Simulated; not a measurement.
# CH4FO3V: single points with varied inputs, part 2 of 2

Gaussian basis; the settings change from run to run. Earlier steps stand in the parts before.

### 6 CAM-B3LYP/def2-mTZVPP

This run has the search for lower states set to light.

File in.yaml:

```yaml
crystal:
  periodic: [false, false, false]
  atoms:
    - {symbol: C, position_ang: [-0.241615, -0.781662, -1.575929]}
    - {symbol: O, position_ang: [0.163639, -0.773257, -0.231692]}
    - {symbol: V, position_ang: [-0.082836, 0.285548, 1.115322]}
    - {symbol: O, position_ang: [-0.912925, 1.500782, 0.612065]}
    - {symbol: O, position_ang: [1.471078, 0.851244, 1.717525]}
    - {symbol: F, position_ang: [-0.957520, -0.544199, 2.368072]}
    - {symbol: H, position_ang: [0.645138, -0.802260, -2.214825]}
    - {symbol: H, position_ang: [-0.839304, 0.104104, -1.810066]}
    - {symbol: H, position_ang: [-0.835470, -1.680037, -1.762856]}
    - {symbol: H, position_ang: [1.672914, 1.788636, 1.785286]}
basis:
  gaussian: {orbitals: def2-mTZVPP}
hamiltonian: {xc: {name: CAM-B3LYP}}
scf: {lower_state_search: light}
output: {forces: true}
```

Started as:

```sh
$ dft run in.yaml --threads 2 --pin off --events-out ev --progress --plain --max-ram 32768MiB --backend cpu
```

Output, shortened:

```text
Functional definition: CAM-B3LYP
  name "CAM-B3LYP"
  cite "Yanai, Tew & Handy, Chem. Phys. Lett. 393, 51 (2004) doi:10.1016/j.cplett.2004.06.011"
  cite "Iikura, Tsuneda, Yanai & Hirao, J. Chem. Phys. 115, 3540 (2001) doi:10.1063/1.1383587"
  cite "Becke, Phys. Rev. A 38, 3098 (1988) doi:10.1103/PhysRevA.38.3098"
  cite "Lee, Yang & Parr, Phys. Rev. B 37, 785 (1988) doi:10.1103/PhysRevB.37.785"
  cite "Vosko, Wilk & Nusair, Can. J. Phys. 58, 1200 (1980) doi:10.1139/p80-159"
[...]
  # Exact exchange under (alpha + beta erf(omega r))/r, Becke's under what is left of 1/r.
[...]
1417 factors; their error is unknown
422 factors; integrals over basis functions are off by at most 1.2e-5 eV
[...]
mean field -35654.03672401 eV, -1310.2616824334 hartree, gradient 2.1e-5 eV, S^2 0.000000; 0 other end points of the search recorded, 0 dependent functions left out
[...]
Atom 0 at    -0.241615    -0.781662    -1.575929 Å, force    -0.085141    -0.029289    -0.337105 eV/Å
Atom 1 at     0.163639    -0.773257    -0.231692 Å, force     0.103236    -0.132849     0.062715 eV/Å
Atom 2 at    -0.082836     0.285548     1.115322 Å, force     0.163743    -0.174096    -0.000561 eV/Å
Atom 3 at    -0.912925     1.500782     0.612065 Å, force    -0.261496     0.375540    -0.152088 eV/Å
Atom 4 at     1.471078     0.851244     1.717525 Å, force     0.199679    -0.012038     0.086862 eV/Å
Atom 5 at    -0.957520    -0.544199     2.368072 Å, force    -0.182231    -0.159680     0.260251 eV/Å
Atom 6 at     0.645138    -0.802260    -2.214825 Å, force    -0.032336     0.001593     0.025851 eV/Å
Atom 7 at    -0.839304     0.104104    -1.810066 Å, force     0.023507    -0.025055     0.026965 eV/Å
Atom 8 at    -0.835470    -1.680037    -1.762856 Å, force     0.021641     0.033635     0.010060 eV/Å
Atom 9 at     1.672914     1.788636     1.785286 Å, force     0.049397     0.122240     0.017051 eV/Å
Dipole moment:     0.218232     0.141516    -0.512013 e Å
```

Run time: 7 s. Hardware: 2 threads of AMD EPYC 7R13, shared host; peak memory 0.56 GiB.

Largest force 0.482 eV/Å, dipole 2.76 D.

### 7 SPW92/def2-mTZVP

Set apart from the defaults: atoms shaken by 0.03 Å, a grid of angular degree 11, a point charge of -1.00 e beside it.

File in.yaml:

```yaml
crystal:
  periodic: [false, false, false]
  atoms:
    - {symbol: C, position_ang: [-0.246169, -0.778784, -1.550775]}
    - {symbol: O, position_ang: [0.157796, -0.731801, -0.250320]}
    - {symbol: V, position_ang: [-0.073623, 0.318044, 1.087562]}
    - {symbol: O, position_ang: [-0.874525, 1.560626, 0.574452]}
    - {symbol: O, position_ang: [1.465851, 0.880443, 1.699789]}
    - {symbol: F, position_ang: [-0.957613, -0.536136, 2.420108]}
    - {symbol: H, position_ang: [0.613646, -0.892652, -2.289382]}
    - {symbol: H, position_ang: [-0.823756, 0.090433, -1.803832]}
    - {symbol: H, position_ang: [-0.839182, -1.712521, -1.762252]}
    - {symbol: H, position_ang: [1.676799, 1.862176, 1.765501]}
basis:
  gaussian: {orbitals: def2-mTZVP, final_grid: {core_spheres: 5, valence_spheres: 4, degree: 11}, point_charges: [{charge: -1.00, position_ang: [5.175, 0.216, 0.341]}]}
hamiltonian: {xc: {name: SPW92}}
output: {forces: true}
```

Same command.

Output, shortened:

```text
Functional definition: SPW92
  name "SPW92"
  cite "Dirac, Proc. Camb. Phil. Soc. 26, 376 (1930) doi:10.1017/S0305004100016108"
  cite "Slater, Phys. Rev. 81, 385 (1951) doi:10.1103/PhysRev.81.385"
  cite "Perdew & Wang, Phys. Rev. B 45, 13244 (1992) doi:10.1103/PhysRevB.45.13244"
[...]
1317 factors; their error is unknown
[...]
mean field -35528.69281545 eV, -1305.6553787549 hartree, gradient 4.3e-5 eV, S^2 0.000000; 0 other end points of the search recorded, 0 dependent functions left out
[...]
reference -35528.69286006 eV, -1305.6553803941 hartree; 33, 33 occupied and 122, 122 virtual orbitals, 1317 factors
Total energy: -35528.69286006 eV, -1305.6553803941 hartree
Atom 0 at    -0.246169    -0.778784    -1.550775 Å, force     0.550725    -1.562037    -1.538714 eV/Å
Atom 1 at     0.157796    -0.731801    -0.250320 Å, force     0.528878    -0.527120     0.213657 eV/Å
Atom 2 at    -0.073623     0.318044     1.087562 Å, force     0.168850    -1.012221     1.807132 eV/Å
Atom 3 at    -0.874525     1.560626     0.574452 Å, force    -0.628397     0.730196    -0.291068 eV/Å
Atom 4 at     1.465851     0.880443     1.699789 Å, force     0.019382     1.043583     0.132032 eV/Å
Atom 5 at    -0.957613    -0.536136     2.420108 Å, force     0.493821     0.717726    -0.994639 eV/Å
Atom 6 at     0.613646    -0.892652    -2.289382 Å, force    -0.347816     0.399395     0.831702 eV/Å
Atom 7 at    -0.823756     0.090433    -1.803832 Å, force    -0.613828     0.847135    -0.371228 eV/Å
Atom 8 at    -0.839182    -1.712521    -1.762252 Å, force     0.012535     0.529647     0.447487 eV/Å
Atom 9 at     1.676799     1.862176     1.765501 Å, force    -0.155259    -1.229387    -0.218465 eV/Å
Dipole moment:     0.569110     0.172965    -0.542061 e Å
```

Run time: 1.3 s. Hardware: 2 threads of AMD EPYC 7R13, shared host.

Largest force 2.261 eV/Å, dipole 3.87 D.

### 8 PBE/ANO-RCC-VTZP

Set apart from the defaults: a grid of angular degree 47, D4 dispersion, high accuracy.

File in.yaml:

```yaml
crystal:
  periodic: [false, false, false]
  atoms:
    - {symbol: C, position_ang: [-0.241615, -0.781662, -1.575929]}
    - {symbol: O, position_ang: [0.163639, -0.773257, -0.231692]}
    - {symbol: V, position_ang: [-0.082836, 0.285548, 1.115322]}
    - {symbol: O, position_ang: [-0.912925, 1.500782, 0.612065]}
    - {symbol: O, position_ang: [1.471078, 0.851244, 1.717525]}
    - {symbol: F, position_ang: [-0.957520, -0.544199, 2.368072]}
    - {symbol: H, position_ang: [0.645138, -0.802260, -2.214825]}
    - {symbol: H, position_ang: [-0.839304, 0.104104, -1.810066]}
    - {symbol: H, position_ang: [-0.835470, -1.680037, -1.762856]}
    - {symbol: H, position_ang: [1.672914, 1.788636, 1.785286]}
basis:
  gaussian: {orbitals: ANO-RCC-VTZP, final_grid: {core_spheres: 20, valence_spheres: 16, degree: 47}}
hamiltonian: {xc: {name: PBE}, dispersion: d4}
accuracy: high
```

Same command.

Output:

```text
Functional definition: PBE
  name "PBE"
  cite "Perdew, Burke & Ernzerhof, Phys. Rev. Lett. 77, 3865 (1996) doi:10.1103/PhysRevLett.77.3865"
  parent pbe
  parameter kappa = 0.804
  parameter beta = 0.06672455060314922
  exchange = pbe_x(kappa = kappa, mu = beta*pi^2/3)
  correlation = pbe_c(beta = beta)
5244 factors; integrals over basis functions are off by at most 3.6e-9 eV
mean field evaluation 1: about -35773.5835 eV, gradient 1.1e2 eV
mean field evaluation 2: about -35289.6084 eV, gradient 5.8e2 eV
mean field evaluation 4: about -35781.0069 eV, gradient 1.0e2 eV
mean field evaluation 8: about -35794.0471 eV, gradient 1.1e0 eV
mean field evaluation 16: about -35794.0467 eV, gradient 2.8e-3 eV
mean field -35794.04665112 eV, -1315.4069523525 hartree, gradient 1.0e-7 eV, S^2 0.000000; 0 other end points of the search recorded, 0 dependent functions left out
reference -35794.04666259 eV, -1315.4069527738 hartree; 33, 33 occupied and 232, 232 virtual orbitals, 5244 factors
Total energy: -35794.24167479 eV, -1315.4141193401 hartree
Relativity: scalar
```

Wall time 2.7 min (2 threads of AMD EPYC 7R13, shared host); peak memory 2.5 GiB.

### 9 wB97/aug-cc-pVDZ

Changes to in.yaml since step 8:

```diff
@@ -14,4 +14,3 @@
 basis:
-  gaussian: {orbitals: ANO-RCC-VTZP, final_grid: {core_spheres: 20, valence_spheres: 16, degree: 47}}
-hamiltonian: {xc: {name: PBE}, dispersion: d4}
-accuracy: high
+  gaussian: {orbitals: aug-cc-pVDZ}
+hamiltonian: {xc: {name: wB97}}
```

The command is unchanged.

Output, shortened:

```text
Functional definition: wB97
  name "wB97"
  cite "Chai & Head-Gordon, J. Chem. Phys. 128, 084106 (2008) doi:10.1063/1.2834918"
  cite "Becke, J. Chem. Phys. 107, 8554 (1997) doi:10.1063/1.475007"
[...]
  # The coefficients of nought are those of the uniform gas.
[...]
      + integral(e_c_pw_opposite_spin*poly(b97_u_opposite, 1, cos1, cos2, cos3, cos4))
1725 factors; their error is unknown
808 factors; integrals over basis functions are off by at most 3.9e-5 eV
[...]
mean field -35653.50704370 eV, -1310.2422170408 hartree, gradient 8.2e-5 eV, S^2 0.000000; 0 other end points of the search recorded, 0 dependent functions left out
reference -35653.50702398 eV, -1310.2422163163 hartree; 33, 33 occupied and 177, 177 virtual orbitals, 1725 factors
Total energy: -35653.50702398 eV, -1310.2422163163 hartree
```

It took 13 s on 2 threads of AMD EPYC 7R13, shared host; peak memory 0.66 GiB.

### 10 PBEsol/def2-SVP

Options: high accuracy.

Changes to in.yaml since step 9:

```diff
@@ -14,3 +14,4 @@
 basis:
-  gaussian: {orbitals: aug-cc-pVDZ}
-hamiltonian: {xc: {name: wB97}}
+  gaussian: {orbitals: def2-SVP}
+hamiltonian: {xc: {name: PBEsol}}
+accuracy: high
```

The command is unchanged.

Output:

```text
Functional definition: PBEsol
  name "PBEsol"
  cite "Perdew et al., Phys. Rev. Lett. 100, 136406 (2008) doi:10.1103/PhysRevLett.100.136406"
  cite "Perdew, Burke & Ernzerhof, Phys. Rev. Lett. 77, 3865 (1996) doi:10.1103/PhysRevLett.77.3865"
  parent pbesol
  exchange = pbesol_x
  correlation = pbesol_c
2835 factors; integrals over basis functions are off by at most 2.6e-8 eV
mean field evaluation 1: about -35548.2727 eV, gradient 1.0e2 eV
mean field evaluation 2: about -35078.4706 eV, gradient 4.5e2 eV
mean field evaluation 4: about -35548.3038 eV, gradient 1.1e2 eV
mean field evaluation 8: about -35561.9467 eV, gradient 5.6e1 eV
mean field evaluation 16: about -35566.5182 eV, gradient 1.8e-8 eV
mean field -35566.51815467 eV, -1307.0454343322 hartree, gradient 1.8e-8 eV, S^2 0.000000; 0 other end points of the search recorded, 0 dependent functions left out
reference -35566.51816158 eV, -1307.0454345861 hartree; 33, 33 occupied and 88, 88 virtual orbitals, 2835 factors
Total energy: -35566.51816158 eV, -1307.0454345861 hartree
```

It took 6.5 s on 2 threads of AMD EPYC 7R13, shared host; peak memory 0.43 GiB.

### 11 The runs in one table

| level | charge | multiplicity | geometry | functions | energy (eV) | time |
| --- | --- | --- | --- | --- | --- | --- |
| B97/6-31G | 0 | 1 | scaled | 82 | -35639.121 | 2.9 s |
| B2GP-PLYP/x2c-TZVPPall | 1 | 2 | shaken | 275 | -35782.483 | 12 s |
| wB97X/def2-SVP | 0 | 1 | shaken | 121 | -35632.050 | 6.5 s |
| wB97M-V/pcseg-2 | 0 | 1 | shaken | 262 | -35632.919 | 2 min |
| CAM-B3LYP/def2-mTZVPP | 0 | 1 | relaxed | 168 | -35654.037 | 7 s |
| SPW92/def2-mTZVP | 0 | 1 | shaken, point charge | 155 | -35528.693 | 1.3 s |
| PBE/ANO-RCC-VTZP | 0 | 1 | relaxed | 265 | -35794.242 | 2.7 min |
| wB97/aug-cc-pVDZ | 0 | 1 | relaxed | 210 | -35653.507 | 13 s |
| PBEsol/def2-SVP | 0 | 1 | relaxed | 121 | -35566.518 | 6.5 s |

### 12 Summary of results

The summary covers parts 1 to 2.

| quantity | value |
| --- | --- |
| runs | 9 |
| quickest | SPW92/def2-mTZVP, 1.3 s |
| slowest | PBE/ANO-RCC-VTZP, 2.7 min |
| spread of total energies, same state and geometry | 227.7 eV |

**Reading.** Run time spans a factor of 130, from SPW92/def2-mTZVP to PBE/ANO-RCC-VTZP. The jobs differ in tasks and options as well as level. Total energies at one charge and spin differ by 228 eV between levels, so only differences within one level mean anything. Some of these runs are scalar-relativistic and others not, which shifts the totals of all-electron atoms past neon by eV; core potentials, where a basis has them, take the core out of the total altogether. At the PBE0-D4/def2-TZVP geometry and in the same state, runs without warnings or point charges leave forces up to 0.48 eV/Å (CAM-B3LYP/def2-mTZVPP), against 118.3 eV/Å where the atoms were moved.
